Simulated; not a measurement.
# C3H6BN: one molecule under many settings

How do the results and run time of C3H6BN respond when the settings are drawn wide?

Program: an electronic-structure code, Gaussian basis. Level of theory: the settings change from run to run. These are calculated values, not measurements.

1 further run of the same task is left out (it didn't finish).

## 1. The geometry

An earlier PBE0-D4 in a triple-zeta def2 set relaxation fixed the geometry.

SMILES `BNC#CC`, 11 atoms, charge 0, spin multiplicity 1.

Atoms are counted from 1 here; the program's logs count them from 0.

Bond lengths: B1–N2 1.402 Å, B1–H6 1.194 Å, B1–H7 1.192 Å, N2–C3 1.352 Å, N2–H8 1.011 Å, C3–C4 1.201 Å, C4–C5 1.451 Å, C5–H9 1.093 Å, C5–H10 1.093 Å, C5–H11 1.093 Å. Angles: N2–B1–H6 117.3°, N2–B1–H7 119.0°, H6–B1–H7 123.6°, B1–N2–C3 126.7°, B1–N2–H8 119.3°, C3–N2–H8 114.1°, N2–C3–C4 179.7°, C3–C4–C5 179.4°, C4–C5–H9 111.6°, C4–C5–H10 110.6°, C4–C5–H11 111.1°, H9–C5–H10 107.8°, H9–C5–H11 108.0°, H10–C5–H11 107.6°.

## 2. BLYP/6-31G*

This run has unrestricted orbitals, D3(BJ) dispersion.

Input file in.yaml:

```yaml
crystal:
  periodic: [false, false, false]
  atoms:
    - {symbol: B, position_ang: [-1.057787, -0.996863, 2.109915]}
    - {symbol: N, position_ang: [-1.301140, -0.481348, 0.829393]}
    - {symbol: C, position_ang: [-0.377660, -0.023870, -0.045279]}
    - {symbol: C, position_ang: [0.437707, 0.383756, -0.826935]}
    - {symbol: C, position_ang: [1.434314, 0.874269, -1.759838]}
    - {symbol: H, position_ang: [-2.003196, -1.356825, 2.744776]}
    - {symbol: H, position_ang: [0.064508, -1.054134, 2.506915]}
    - {symbol: H, position_ang: [-2.251338, -0.431882, 0.488778]}
    - {symbol: H, position_ang: [1.658467, 0.135424, -2.533706]}
    - {symbol: H, position_ang: [2.366736, 1.106572, -1.239183]}
    - {symbol: H, position_ang: [1.094689, 1.788001, -2.254235]}
basis:
  gaussian: {orbitals: "6-31G*"}
magnetization: {spin_polarized: true, initial_magnetization: 0}
hamiltonian: {xc: {name: BLYP}, dispersion: d3bj}
output: {forces: true}
```

Started as:

```console
$ dft run in.yaml --threads 2 --pin off --events-out ev --progress --plain --max-ram 4352MiB
```

The program printed, cut to the lines that bear on the results:

```text
Functional definition: BLYP
  name "BLYP"
  cite "Becke, Phys. Rev. A 38, 3098 (1988) doi:10.1103/PhysRevA.38.3098"
  cite "Lee, Yang & Parr, Phys. Rev. B 37, 785 (1988) doi:10.1103/PhysRevB.37.785"
[...]
1078 factors; their error is unknown
[...]
mean field -5371.26187666 eV, -197.3902331951 hartree, gradient 1.4e-5 eV, S^2 0.000000; 0 other end points of the search recorded, 0 dependent functions left out
[...]
reference -5371.26219012 eV, -197.3902447148 hartree; 18, 18 occupied and 69, 69 virtual orbitals, 1078 factors
Total energy: -5371.64549248 eV, -197.4043308165 hartree
Atom 0 at    -1.057787    -0.996863     2.109915 Å, force     0.032135    -0.210731     0.509737 eV/Å
Atom 1 at    -1.301140    -0.481348     0.829393 Å, force    -0.037108    -0.065126     0.140817 eV/Å
Atom 2 at    -0.377660    -0.023870    -0.045279 Å, force    -0.762528    -0.350357     0.659603 eV/Å
Atom 3 at     0.437707     0.383756    -0.826935 Å, force     0.956115     0.459698    -0.875923 eV/Å
Atom 4 at     1.434314     0.874269    -1.759838 Å, force    -0.026553    -0.002424     0.015753 eV/Å
Atom 5 at    -2.003196    -1.356825     2.744776 Å, force    -0.115118    -0.048655     0.089459 eV/Å
Atom 6 at     0.064508    -1.054134     2.506915 Å, force     0.136152    -0.006147     0.046240 eV/Å
Atom 7 at    -2.251338    -0.431882     0.488778 Å, force    -0.609700     0.015787    -0.176887 eV/Å
Atom 8 at     1.658467     0.135424    -2.533706 Å, force     0.128284    -0.219953    -0.312418 eV/Å
Atom 9 at     2.366736     1.106572    -1.239183 Å, force     0.359735     0.099436     0.123080 eV/Å
Atom 10 at     1.094689     1.788001    -2.254235 Å, force    -0.061414     0.328472    -0.219461 eV/Å
Dipole moment:    -0.102062     0.135303    -0.337649 e Å
```

Wall time 3.5 s (2 threads of Arm Neoverse N1, shared host).

Largest force 1.376 eV/Å, dipole 1.81 D, ⟨S²⟩ 0.000.

## 3. revPBE/6-31++G**

This run has charge +1, multiplicity 2, restricted open-shell orbitals, coordinates scaled by 0.92, density fitting with cc-pVTZ-jkfit, high accuracy.

Input file in.yaml:

```yaml
crystal:
  periodic: [false, false, false]
  atoms:
    - {symbol: B, position_ang: [-0.973164, -0.917114, 1.941122]}
    - {symbol: N, position_ang: [-1.197049, -0.442840, 0.763041]}
    - {symbol: C, position_ang: [-0.347447, -0.021961, -0.041657]}
    - {symbol: C, position_ang: [0.402690, 0.353055, -0.760780]}
    - {symbol: C, position_ang: [1.319569, 0.804327, -1.619051]}
    - {symbol: H, position_ang: [-1.842941, -1.248279, 2.525194]}
    - {symbol: H, position_ang: [0.059347, -0.969803, 2.306362]}
    - {symbol: H, position_ang: [-2.071231, -0.397332, 0.449675]}
    - {symbol: H, position_ang: [1.525789, 0.124590, -2.331009]}
    - {symbol: H, position_ang: [2.177398, 1.018046, -1.140048]}
    - {symbol: H, position_ang: [1.007114, 1.644961, -2.073896]}
basis:
  gaussian: {orbitals: "6-31++G**", fitting: {mean_field: cc-pVTZ-jkfit}}
total_charge: 1
magnetization: {spin_polarized: false, initial_magnetization: 1}
hamiltonian: {xc: {name: revPBE}}
accuracy: high
output: {forces: true}
```

Launched as before.

The program printed, cut to the lines that bear on the results:

```text
Functional definition: revPBE
  name "revPBE"
  cite "Zhang & Yang, Phys. Rev. Lett. 80, 890 (1998) doi:10.1103/PhysRevLett.80.890"
  cite "Perdew, Burke & Ernzerhof, Phys. Rev. Lett. 77, 3865 (1996) doi:10.1103/PhysRevLett.77.3865"
[...]
575 factors; integrals over basis functions are off by at most 1.4e-1 eV
[...]
mean field -5360.54440781 eV, -196.9963734795 hartree, gradient 3.1e-8 eV, S^2 0.750000; 5 other end points of the search recorded, 0 dependent functions left out
[...]
reference -5360.54442218 eV, -196.9963740076 hartree; 18, 17 occupied and 113, 114 virtual orbitals, 575 factors
Total energy: -5360.54442218 eV, -196.9963740076 hartree
Atom 0 at    -0.973164    -0.917114     1.941122 Å, force     1.146991    -2.631814     6.520484 eV/Å
Atom 1 at    -1.197049    -0.442840     0.763041 Å, force    -0.475239     1.346550    -3.298096 eV/Å
Atom 2 at    -0.347447    -0.021961    -0.041657 Å, force    -9.459584    -4.734236     9.050267 eV/Å
Atom 3 at     0.402690     0.353055    -0.760780 Å, force    10.164673     4.987598    -9.826823 eV/Å
Atom 4 at     1.319569     0.804327    -1.619051 Å, force     0.335839     0.573394     0.474756 eV/Å
Atom 5 at    -1.842941    -1.248279     2.525194 Å, force    -2.270926    -0.915861     1.644703 eV/Å
Atom 6 at     0.059347    -0.969803     2.306362 Å, force     2.868407    -0.163757     1.056877 eV/Å
Atom 7 at    -2.071231    -0.397332     0.449675 Å, force    -5.565521     0.263348    -1.918673 eV/Å
Atom 8 at     1.525789     0.124590    -2.331009 Å, force     0.890692    -2.934292    -3.306169 eV/Å
Atom 9 at     2.177398     1.018046    -1.140048 Å, force     3.776982     0.742065     1.895263 eV/Å
Atom 10 at     1.007114     1.644961    -2.073896 Å, force    -1.412313     3.467005    -2.292588 eV/Å
Dipole moment:    -0.064493     0.140181    -0.381154 e Å
```

Wall time 22 s (2 threads of Arm Neoverse N1, shared host); peak memory 0.29 GiB.

Largest force 14.992 eV/Å.

## 4. B2GP-PLYP/pcseg-2

Set apart from the defaults: unrestricted orbitals, a point charge of 0.50 e beside it, high accuracy.

Input file in.yaml:

```yaml
crystal:
  periodic: [false, false, false]
  atoms:
    - {symbol: B, position_ang: [-1.057787, -0.996863, 2.109915]}
    - {symbol: N, position_ang: [-1.301140, -0.481348, 0.829393]}
    - {symbol: C, position_ang: [-0.377660, -0.023870, -0.045279]}
    - {symbol: C, position_ang: [0.437707, 0.383756, -0.826935]}
    - {symbol: C, position_ang: [1.434314, 0.874269, -1.759838]}
    - {symbol: H, position_ang: [-2.003196, -1.356825, 2.744776]}
    - {symbol: H, position_ang: [0.064508, -1.054134, 2.506915]}
    - {symbol: H, position_ang: [-2.251338, -0.431882, 0.488778]}
    - {symbol: H, position_ang: [1.658467, 0.135424, -2.533706]}
    - {symbol: H, position_ang: [2.366736, 1.106572, -1.239183]}
    - {symbol: H, position_ang: [1.094689, 1.788001, -2.254235]}
basis:
  gaussian: {orbitals: pcseg-2, point_charges: [{charge: 0.50, position_ang: [5.448, -0.207, -0.344]}]}
magnetization: {spin_polarized: true, initial_magnetization: 0}
hamiltonian: {xc: {name: B2GP-PLYP}}
accuracy: high
output: {forces: true}
```

Same command.

The program printed, cut to the lines that bear on the results:

```text
Functional definition: B2GP-PLYP
  name "B2GP-PLYP"
  cite "Karton, Tarnopolsky, Lamère, Schatz & Martin, J. Phys. Chem. A 112, 12868 (2008) doi:10.1021/jp801805p"
  cite "Becke, Phys. Rev. A 38, 3098 (1988) doi:10.1103/PhysRevA.38.3098"
  cite "Lee, Yang & Parr, Phys. Rev. B 37, 785 (1988) doi:10.1103/PhysRevB.37.785"
[...]
4212 factors; integrals over basis functions are off by at most 2.4e-8 eV
[...]
mean field -5361.05275550 eV, -197.0150549127 hartree, gradient 5.2e-8 eV, S^2 0.000000; 0 other end points of the search recorded, 0 dependent functions left out
5 core orbitals not correlated: weight in the atoms' cores, before any rotation towards them, 1.000 or more for the frozen orbitals, at most 0.000 for the correlated occupied ones
reference -5361.05277943 eV, -197.0150557921 hartree; 13, 13 occupied and 216, 216 virtual orbitals, 4212 factors
[...]
Atom 1 at    -1.301140    -0.481348     0.829393 Å, force    -0.308932    -0.017098    -0.051658 eV/Å
Atom 2 at    -0.377660    -0.023870    -0.045279 Å, force     0.060395     0.011520    -0.014429 eV/Å
Atom 3 at     0.437707     0.383756    -0.826935 Å, force    -0.000619    -0.036860     0.057194 eV/Å
Atom 4 at     1.434314     0.874269    -1.759838 Å, force     0.188857     0.093157    -0.274879 eV/Å
Atom 5 at    -2.003196    -1.356825     2.744776 Å, force     0.208311     0.067839    -0.113716 eV/Å
Atom 6 at     0.064508    -1.054134     2.506915 Å, force    -0.169938     0.008823    -0.067982 eV/Å
Atom 7 at    -2.251338    -0.431882     0.488778 Å, force     0.157135    -0.008150     0.069099 eV/Å
Atom 8 at     1.658467     0.135424    -2.533706 Å, force    -0.057978     0.140963     0.112366 eV/Å
Atom 9 at     2.366736     1.106572    -1.239183 Å, force    -0.144763     0.030056    -0.076532 eV/Å
Atom 10 at     1.094689     1.788001    -2.254235 Å, force     0.103547    -0.174985     0.091450 eV/Å
Dipole moment:    -0.229503     0.091616    -0.233050 e Å
```

It took 3.5 min on 2 threads of Arm Neoverse N1, shared host; peak memory 1.9 GiB.

Largest force 0.346 eV/Å, dipole 1.63 D, ⟨S²⟩ 0.000.

## 5. BLYP/STO-3G

This run has a grid of angular degree 23.

in.yaml: that of step 4 with these lines changed.

```diff
@@ -15,6 +15,3 @@
 basis:
-  gaussian: {orbitals: pcseg-2, point_charges: [{charge: 0.50, position_ang: [5.448, -0.207, -0.344]}]}
-magnetization: {spin_polarized: true, initial_magnetization: 0}
-hamiltonian: {xc: {name: B2GP-PLYP}}
-accuracy: high
-output: {forces: true}
+  gaussian: {orbitals: STO-3G, final_grid: {core_spheres: 8, valence_spheres: 7, degree: 23}}
+hamiltonian: {xc: {name: BLYP}}
```

The command is unchanged.

The program printed:

```text
Functional definition: BLYP
  name "BLYP"
  cite "Becke, Phys. Rev. A 38, 3098 (1988) doi:10.1103/PhysRevA.38.3098"
  cite "Lee, Yang & Parr, Phys. Rev. B 37, 785 (1988) doi:10.1103/PhysRevB.37.785"
  parameter beta = 0.0042
  parameter a = 0.04918
  parameter b = 0.132
  parameter c = 0.2533
  parameter d = 0.349
  exchange = b88_x(beta = beta)
  correlation = lyp_c(a = a, b = b, c = c, d = d)
428 factors; integrals over basis functions are off by at most 5.8e-5 eV
mean field evaluation 1: about -5303.5235 eV, gradient 1.1e1 eV
mean field evaluation 2: about -5302.3819 eV, gradient 2.3e1 eV
mean field evaluation 4: about -5303.8601 eV, gradient 9.4e-1 eV
mean field evaluation 8: about -5303.6880 eV, gradient 3.3e-2 eV
mean field -5303.68795475 eV, -194.9069373684 hartree, gradient 1.5e-5 eV, S^2 0.000000; 0 other end points of the search recorded, 0 dependent functions left out
reference -5303.68815865 eV, -194.9069448613 hartree; 18, 18 occupied and 13, 13 virtual orbitals, 428 factors
Total energy: -5303.68815865 eV, -194.9069448613 hartree
```

Wall time 0.5 s (2 threads of Arm Neoverse N1, shared host).

(Part 1 of 2 ends here.)
